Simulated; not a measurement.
**Ge₂Cl (doublet): PBE, r2SCAN, PBE0, B3LYP, wB97M-V, B2PLYP, RPA-PBE over vertical spin and charge gaps, cc-pVTZ**

Aim: run Ge₂Cl (doublet) with these functionals over vertical spin and charge gaps, and hold them against the top wave-function level at the same points.

Program: an electronic-structure code, Gaussian basis. Level of theory: cc-pVTZ, all electrons in the functionals, frozen cores in the correlation of double hybrids and RPA. These are calculated values, not measurements.

The runs, in order: PBE, r2SCAN, PBE0, B3LYP, wB97M-V, B2PLYP, RPA-PBE, at charge 0, doublet; charge 0, quartet; charge 1, singlet; charge 1, triplet.

7 further runs of the same task are left out: 2 for a known fault of the program, 5 set aside as unsound or not needed. Runs told in other sessions of the task aren't counted.

### Step 1. The geometry

The geometry is a PBE0/def2-TZVP stationary point (not a proven minimum). No spin-orbit coupling is included. The filled d shell of Ge may be among the frozen orbitals whatever the setting's name suggests.

3 atoms, charge 0, spin multiplicity 2.

Atoms are counted from 1 here; the program's logs count them from 0.

Bond lengths: Cl1–Ge2 2.397 Å, Cl1–Ge3 2.397 Å, Ge2–Ge3 2.434 Å. Angles: Ge2–Cl1–Ge3 61.0°, Cl1–Ge2–Ge3 59.5°, Cl1–Ge3–Ge2 59.5°.

No dispersion term is added; wB97M-V holds VV10 nonlocal correlation. B3LYP takes the VWN-RPA correlation.

The geometry shown and the zero of energy belong to the point charge 0, doublet. The yardstick, UCCSDT(Q), and other wave-function levels (R restricted, U unrestricted, valence and pair active spaces) come from earlier runs.

### Step 2. PBE, charge 0, doublet

File in.yaml:

```yaml
crystal:
  periodic: [false, false, false]
  atoms:
    - {symbol: Cl, position_ang: [0.000000, -1.659843, 0.000000]}
    - {symbol: Ge, position_ang: [0.000000, 0.405055, 1.216973]}
    - {symbol: Ge, position_ang: [0.000000, 0.405055, -1.216973]}
basis:
  gaussian: {orbitals: cc-pVTZ}
magnetization: {spin_polarized: true, initial_magnetization: 1}
hamiltonian: {xc: {name: PBE}}
output: {orbitals: {seedname: orbitals}}
```

Launch:

```
dft run in.yaml --threads 2 --pin off --events-out ev --progress --plain --max-ram 24576MiB --backend cuda --devices 0, --max-vram 18GiB
```

The program printed (excerpt; [...] marks lines left out):

```text
Functional definition: PBE
  name "PBE"
  cite "Perdew, Burke & Ernzerhof, Phys. Rev. Lett. 77, 3865 (1996) doi:10.1103/PhysRevLett.77.3865"
  parent pbe
[...]
987 factors; their error is unknown
[...]
mean field -125539.92825678 eV, -4613.5072694171 hartree, gradient 2.4e-5 eV, S^2 0.752150; 4 other end points of the search recorded, 0 dependent functions left out
reference -125539.92828879 eV, -4613.5072705935 hartree; 41, 40 occupied and 79, 80 virtual orbitals, 987 factors
Total energy: -125539.92828879 eV, -4613.5072705935 hartree
```

Run time: 6 s. Hardware: 1 × H100 (card shared with other runs) with 2 threads of AMD EPYC 7R13, shared host; peak host memory 0.78 GiB.

From the report: ⟨S²⟩ of the determinant 0.752 (pure doublet: 0.75).

### Step 3. PBE, charge 0, quartet

Changes to in.yaml since step 2:

```diff
@@ -8,3 +8,3 @@
   gaussian: {orbitals: cc-pVTZ}
-magnetization: {spin_polarized: true, initial_magnetization: 1}
+magnetization: {spin_polarized: true, initial_magnetization: 3}
 hamiltonian: {xc: {name: PBE}}
```

Same command.

The program printed (excerpt; [...] marks lines left out):

```text
Functional definition: PBE
  name "PBE"
  cite "Perdew, Burke & Ernzerhof, Phys. Rev. Lett. 77, 3865 (1996) doi:10.1103/PhysRevLett.77.3865"
  parent pbe
[...]
987 factors; their error is unknown
[...]
mean field -125538.37108324 eV, -4613.4500443449 hartree, gradient 1.0e-5 eV, S^2 3.755931; 7 other end points of the search recorded, 0 dependent functions left out
reference -125538.37111732 eV, -4613.4500455975 hartree; 42, 39 occupied and 78, 81 virtual orbitals, 987 factors
Total energy: -125538.37111732 eV, -4613.4500455975 hartree
```

Run time: 7.5 s. Hardware: 1 × H100 (card shared with other runs) with 2 threads of AMD EPYC 7R13, shared host; peak host memory 0.78 GiB.

From the report: ⟨S²⟩ of the determinant 3.756 (pure quartet: 3.75).

From charge 0, doublet: +150.2 kJ/mol.

### Step 4. PBE, charge 1, singlet

Changes to in.yaml since step 3:

```diff
@@ -8,3 +8,4 @@
   gaussian: {orbitals: cc-pVTZ}
-magnetization: {spin_polarized: true, initial_magnetization: 3}
+total_charge: 1
+magnetization: {spin_polarized: true, initial_magnetization: 0}
 hamiltonian: {xc: {name: PBE}}
```

Launch:

```
dft run in.yaml --threads 1 --pin off --events-out ev --progress --plain --max-ram 4096MiB --backend cpu
```

The program printed (excerpt; [...] marks lines left out):

```text
Functional definition: PBE
  name "PBE"
  cite "Perdew, Burke & Ernzerhof, Phys. Rev. Lett. 77, 3865 (1996) doi:10.1103/PhysRevLett.77.3865"
  parent pbe
[...]
987 factors; their error is unknown
[...]
mean field -125532.34763808 eV, -4613.2286868181 hartree, gradient 3.3e-5 eV, S^2 0.563486; 14 other end points of the search recorded, 0 dependent functions left out
reference -125532.34767305 eV, -4613.2286881033 hartree; 40, 40 occupied and 80, 80 virtual orbitals, 987 factors
Total energy: -125532.34767305 eV, -4613.2286881033 hartree
```

Wall time 23 s (1 thread of AMD EPYC 7R13, shared host); peak memory 0.33 GiB.

From the report: ⟨S²⟩ of the determinant 0.563 (pure singlet: 0.00). The determinant of PBE (⟨S²⟩ 0.56) is far from a pure spin state, so its energy mixes those of several spin states; that is harmless only where they are near-degenerate.

From charge 0, doublet: +731.4 kJ/mol.

### Step 5. PBE, charge 1, triplet

Changes to in.yaml since step 4:

```diff
@@ -9,3 +9,3 @@
 total_charge: 1
-magnetization: {spin_polarized: true, initial_magnetization: 0}
+magnetization: {spin_polarized: true, initial_magnetization: 2}
 hamiltonian: {xc: {name: PBE}}
```

Launch:

```
dft run in.yaml --threads 2 --pin off --events-out ev --progress --plain --max-ram 24576MiB --backend cuda --devices 0, --max-vram 18GiB
```

The program printed (excerpt; [...] marks lines left out):

```text
Functional definition: PBE
  name "PBE"
  cite "Perdew, Burke & Ernzerhof, Phys. Rev. Lett. 77, 3865 (1996) doi:10.1103/PhysRevLett.77.3865"
  parent pbe
[...]
987 factors; their error is unknown
[...]
mean field -125532.23898106 eV, -4613.2246937461 hartree, gradient 4.7e-5 eV, S^2 2.003649; 0 other end points of the search recorded, 0 dependent functions left out
reference -125532.23901931 eV, -4613.2246951520 hartree; 41, 39 occupied and 79, 81 virtual orbitals, 987 factors
Total energy: -125532.23901931 eV, -4613.2246951520 hartree
```

Run time: 3.3 s. Hardware: 1 × H100 (card shared with other runs) with 2 threads of AMD EPYC 7R13, shared host; peak host memory 0.78 GiB.

From the report: ⟨S²⟩ of the determinant 2.004 (pure triplet: 2.00).

From charge 0, doublet: +741.9 kJ/mol.

### Step 6. r2SCAN, charge 0, doublet

Changes to in.yaml since step 5:

```diff
@@ -8,5 +8,3 @@
   gaussian: {orbitals: cc-pVTZ}
-total_charge: 1
-magnetization: {spin_polarized: true, initial_magnetization: 2}
-hamiltonian: {xc: {name: PBE}}
-output: {orbitals: {seedname: orbitals}}
+magnetization: {spin_polarized: true, initial_magnetization: 1}
+hamiltonian: {xc: {name: r2SCAN}}
```

Launched as before.

The program printed (excerpt; [...] marks lines left out):

```text
Functional definition: r2SCAN
  name "r2SCAN"
  cite "Furness, Kaplan, Ning, Perdew & Sun, J. Phys. Chem. Lett. 11, 8208 (2020) doi:10.1021/acs.jpclett.0c02405"
  cite "Furness, Kaplan, Ning, Perdew & Sun, J. Phys. Chem. Lett. 11, 9248 (2020) doi:10.1021/acs.jpclett.0c03077"
  parent r2scan
[...]
987 factors; their error is unknown
[...]
mean field -125560.48634917 eV, -4614.2627653777 hartree, gradient 1.1e-5 eV, S^2 0.755449; 5 other end points of the search recorded, 0 dependent functions left out
reference -125560.48636144 eV, -4614.2627658285 hartree; 41, 40 occupied and 79, 80 virtual orbitals, 987 factors
Total energy: -125560.48636144 eV, -4614.2627658285 hartree
```

Run time: 8 s. Hardware: 1 × H100 (card shared with other runs) with 2 threads of AMD EPYC 7R13, shared host; peak host memory 0.84 GiB.

From the report: ⟨S²⟩ of the determinant 0.755 (pure doublet: 0.75).

### Step 7. r2SCAN, charge 0, quartet

Changes to in.yaml since step 6:

```diff
@@ -8,3 +8,4 @@
   gaussian: {orbitals: cc-pVTZ}
-magnetization: {spin_polarized: true, initial_magnetization: 1}
+magnetization: {spin_polarized: true, initial_magnetization: 3}
 hamiltonian: {xc: {name: r2SCAN}}
+output: {forces: true}
```

The command is unchanged.

The program printed:

```text
Functional definition: r2SCAN
  name "r2SCAN"
  cite "Furness, Kaplan, Ning, Perdew & Sun, J. Phys. Chem. Lett. 11, 8208 (2020) doi:10.1021/acs.jpclett.0c02405"
  cite "Furness, Kaplan, Ning, Perdew & Sun, J. Phys. Chem. Lett. 11, 9248 (2020) doi:10.1021/acs.jpclett.0c03077"
  parent r2scan
  parameter k0 = 0.174
  parameter k1 = 0.065
  parameter a1 = 4.9479
  exchange = r2scan_x(k0 = k0, k1 = k1, a1 = a1)
  correlation = r2scan_c
987 factors; their error is unknown
mean field evaluation 1: about -125558.5437 eV, gradient 1.1e1 eV
mean field evaluation 2: about -125558.6420 eV, gradient 1.0e1 eV
mean field evaluation 4: about -125559.0722 eV, gradient 1.4e0 eV
mean field evaluation 8: about -125559.0895 eV, gradient 2.8e-2 eV
mean field evaluation 16: about -125559.0746 eV, gradient 9.7e-6 eV
mean field evaluation 32: about -125557.9452 eV, gradient 5.5e0 eV
mean field -125559.07456527 eV, -4614.2108832761 hartree, gradient 1.9e-5 eV, S^2 3.766165; 5 other end points of the search recorded, 0 dependent functions left out
the calculation of the forces begins
reference -125559.07457788 eV, -4614.2108837395 hartree; 42, 39 occupied and 78, 81 virtual orbitals, 987 factors
Total energy: -125559.07457788 eV, -4614.2108837395 hartree
Atom 0 at     0.000000    -1.659843     0.000000 Å, force    -0.000000     0.083369    -0.000000 eV/Å
Atom 1 at     0.000000     0.405055     1.216973 Å, force     0.000000    -0.041685     1.676750 eV/Å
Atom 2 at     0.000000     0.405055    -1.216973 Å, force    -0.000000    -0.041685    -1.676750 eV/Å
Dipole moment:    -0.000000     0.184266     0.000000 e Å
```

Wall time 12 s (1 × H100 (card shared with other runs) with 2 threads of AMD EPYC 7R13, shared host); peak host memory 0.82 GiB.

From the report: ⟨S²⟩ of the determinant 3.766 (pure quartet: 3.75).

From charge 0, doublet: +136.2 kJ/mol.

### Step 8. r2SCAN, charge 1, singlet

Changes to in.yaml since step 7:

```diff
@@ -8,4 +8,4 @@
   gaussian: {orbitals: cc-pVTZ}
-magnetization: {spin_polarized: true, initial_magnetization: 3}
+total_charge: 1
+magnetization: {spin_polarized: true, initial_magnetization: 0}
 hamiltonian: {xc: {name: r2SCAN}}
-output: {forces: true}
```

Launch:

```
dft run in.yaml --threads 1 --pin off --events-out ev --progress --plain --max-ram 4096MiB --backend cpu
```

The program printed (excerpt; [...] marks lines left out):

```text
Functional definition: r2SCAN
  name "r2SCAN"
  cite "Furness, Kaplan, Ning, Perdew & Sun, J. Phys. Chem. Lett. 11, 8208 (2020) doi:10.1021/acs.jpclett.0c02405"
  cite "Furness, Kaplan, Ning, Perdew & Sun, J. Phys. Chem. Lett. 11, 9248 (2020) doi:10.1021/acs.jpclett.0c03077"
  parent r2scan
[...]
987 factors; their error is unknown
[...]
mean field -125552.81754447 eV, -4613.9809420029 hartree, gradient 2.7e-5 eV, S^2 0.751893; 12 other end points of the search recorded, 0 dependent functions left out
reference -125552.81755808 eV, -4613.9809425032 hartree; 40, 40 occupied and 80, 80 virtual orbitals, 987 factors
Total energy: -125552.81755808 eV, -4613.9809425032 hartree
```

It took 68 s on 1 thread of AMD EPYC 7R13, shared host; peak memory 0.38 GiB.

From the report: ⟨S²⟩ of the determinant 0.752 (pure singlet: 0.00). The determinant of r2SCAN (⟨S²⟩ 0.75) is far from a pure spin state, so its energy mixes those of several spin states; that is harmless only where they are near-degenerate.

From charge 0, doublet: +739.9 kJ/mol.

### Step 9. r2SCAN, charge 1, triplet

Changes to in.yaml since step 8:

```diff
@@ -9,3 +9,3 @@
 total_charge: 1
-magnetization: {spin_polarized: true, initial_magnetization: 0}
+magnetization: {spin_polarized: true, initial_magnetization: 2}
 hamiltonian: {xc: {name: r2SCAN}}
```

Launch:

```
dft run in.yaml --threads 2 --pin off --events-out ev --progress --plain --max-ram 24576MiB --backend cuda --devices 0, --max-vram 18GiB
```

The program printed (excerpt; [...] marks lines left out):

```text
Functional definition: r2SCAN
  name "r2SCAN"
  cite "Furness, Kaplan, Ning, Perdew & Sun, J. Phys. Chem. Lett. 11, 8208 (2020) doi:10.1021/acs.jpclett.0c02405"
  cite "Furness, Kaplan, Ning, Perdew & Sun, J. Phys. Chem. Lett. 11, 9248 (2020) doi:10.1021/acs.jpclett.0c03077"
  parent r2scan
[...]
987 factors; their error is unknown
[...]
mean field -125552.71575961 eV, -4613.9772014785 hartree, gradient 2.3e-5 eV, S^2 2.011537; 0 other end points of the search recorded, 0 dependent functions left out
reference -125552.71577357 eV, -4613.9772019913 hartree; 41, 39 occupied and 79, 81 virtual orbitals, 987 factors
Total energy: -125552.71577357 eV, -4613.9772019913 hartree
```

Run time: 4 s. Hardware: 1 × H100 (card shared with other runs) with 2 threads of AMD EPYC 7R13, shared host; peak host memory 0.81 GiB.

From the report: ⟨S²⟩ of the determinant 2.012 (pure triplet: 2.00).

From charge 0, doublet: +749.7 kJ/mol.

### Step 10. PBE0, charge 0, doublet

Changes to in.yaml since step 9:

```diff
@@ -8,4 +8,4 @@
   gaussian: {orbitals: cc-pVTZ}
-total_charge: 1
-magnetization: {spin_polarized: true, initial_magnetization: 2}
-hamiltonian: {xc: {name: r2SCAN}}
+magnetization: {spin_polarized: true, initial_magnetization: 1}
+hamiltonian: {xc: {name: PBE0}}
+output: {orbitals: {seedname: orbitals}}
```

The command is unchanged.

The program printed (excerpt; [...] marks lines left out):

```text
Functional definition: PBE0
  name "PBE0"
  cite "Adamo & Barone, J. Chem. Phys. 110, 6158 (1999) doi:10.1063/1.478522"
  cite "Perdew, Burke & Ernzerhof, Phys. Rev. Lett. 77, 3865 (1996) doi:10.1103/PhysRevLett.77.3865"
  parent pbe
[...]
783 factors; integrals over basis functions are off by at most 7.7e-4 eV
[...]
mean field -125543.56448482 eV, -4613.6408983328 hartree, gradient 3.1e-5 eV, S^2 0.753098; 2 other end points of the search recorded, 0 dependent functions left out
reference -125543.56450897 eV, -4613.6408992203 hartree; 41, 40 occupied and 79, 80 virtual orbitals, 783 factors
Total energy: -125543.56450897 eV, -4613.6408992203 hartree
```

Run time: 3.2 s. Hardware: 1 × H100 (card shared with other runs) with 2 threads of AMD EPYC 7R13, shared host; peak host memory 0.78 GiB.

From the report: ⟨S²⟩ of the determinant 0.753 (pure doublet: 0.75).

### Step 11. PBE0, charge 0, quartet

Changes to in.yaml since step 10:

```diff
@@ -8,4 +8,4 @@
   gaussian: {orbitals: cc-pVTZ}
-magnetization: {spin_polarized: true, initial_magnetization: 1}
+magnetization: {spin_polarized: true, initial_magnetization: 3}
 hamiltonian: {xc: {name: PBE0}}
-output: {orbitals: {seedname: orbitals}}
+output: {forces: true, orbitals: {seedname: orbitals}}
```

The command is unchanged.

The program printed:

```text
Functional definition: PBE0
  name "PBE0"
  cite "Adamo & Barone, J. Chem. Phys. 110, 6158 (1999) doi:10.1063/1.478522"
  cite "Perdew, Burke & Ernzerhof, Phys. Rev. Lett. 77, 3865 (1996) doi:10.1103/PhysRevLett.77.3865"
  parent pbe
  parameter a = 0.25
  parameter kappa = 0.804
  parameter beta = 0.06672455060314922
  exchange = (1 - a)*pbe_x(kappa = kappa, mu = beta*pi^2/3) + a*exact_x
  correlation = pbe_c(beta = beta)
783 factors; integrals over basis functions are off by at most 7.7e-4 eV
mean field evaluation 1: about -125540.4844 eV, gradient 1.2e1 eV
mean field evaluation 2: about -125540.1935 eV, gradient 1.4e1 eV
mean field evaluation 4: about -125541.1904 eV, gradient 6.4e-1 eV
mean field evaluation 8: about -125541.2375 eV, gradient 5.8e-2 eV
mean field evaluation 16: about -125542.1544 eV, gradient 1.1e-1 eV
mean field evaluation 32: about -125541.7128 eV, gradient 1.4e0 eV
mean field -125542.15493584 eV, -4613.5890983630 hartree, gradient 2.2e-5 eV, S^2 3.760779; 4 other end points of the search recorded, 0 dependent functions left out
the calculation of the forces begins
reference -125542.15496175 eV, -4613.5890993153 hartree; 42, 39 occupied and 78, 81 virtual orbitals, 783 factors
Total energy: -125542.15496175 eV, -4613.5890993153 hartree
Atom 0 at     0.000000    -1.659843     0.000000 Å, force    -0.000000     0.033615    -0.000000 eV/Å
Atom 1 at     0.000000     0.405055     1.216973 Å, force     0.000000    -0.016807     1.772497 eV/Å
Atom 2 at     0.000000     0.405055    -1.216973 Å, force    -0.000000    -0.016807    -1.772497 eV/Å
Dipole moment:    -0.000000     0.224239    -0.000000 e Å
```

It took 12 s on 1 × H100 (card shared with other runs) with 2 threads of AMD EPYC 7R13, shared host; peak host memory 0.79 GiB.

From the report: ⟨S²⟩ of the determinant 3.761 (pure quartet: 3.75).

From charge 0, doublet: +136.0 kJ/mol.

[end of part 1 of 3]
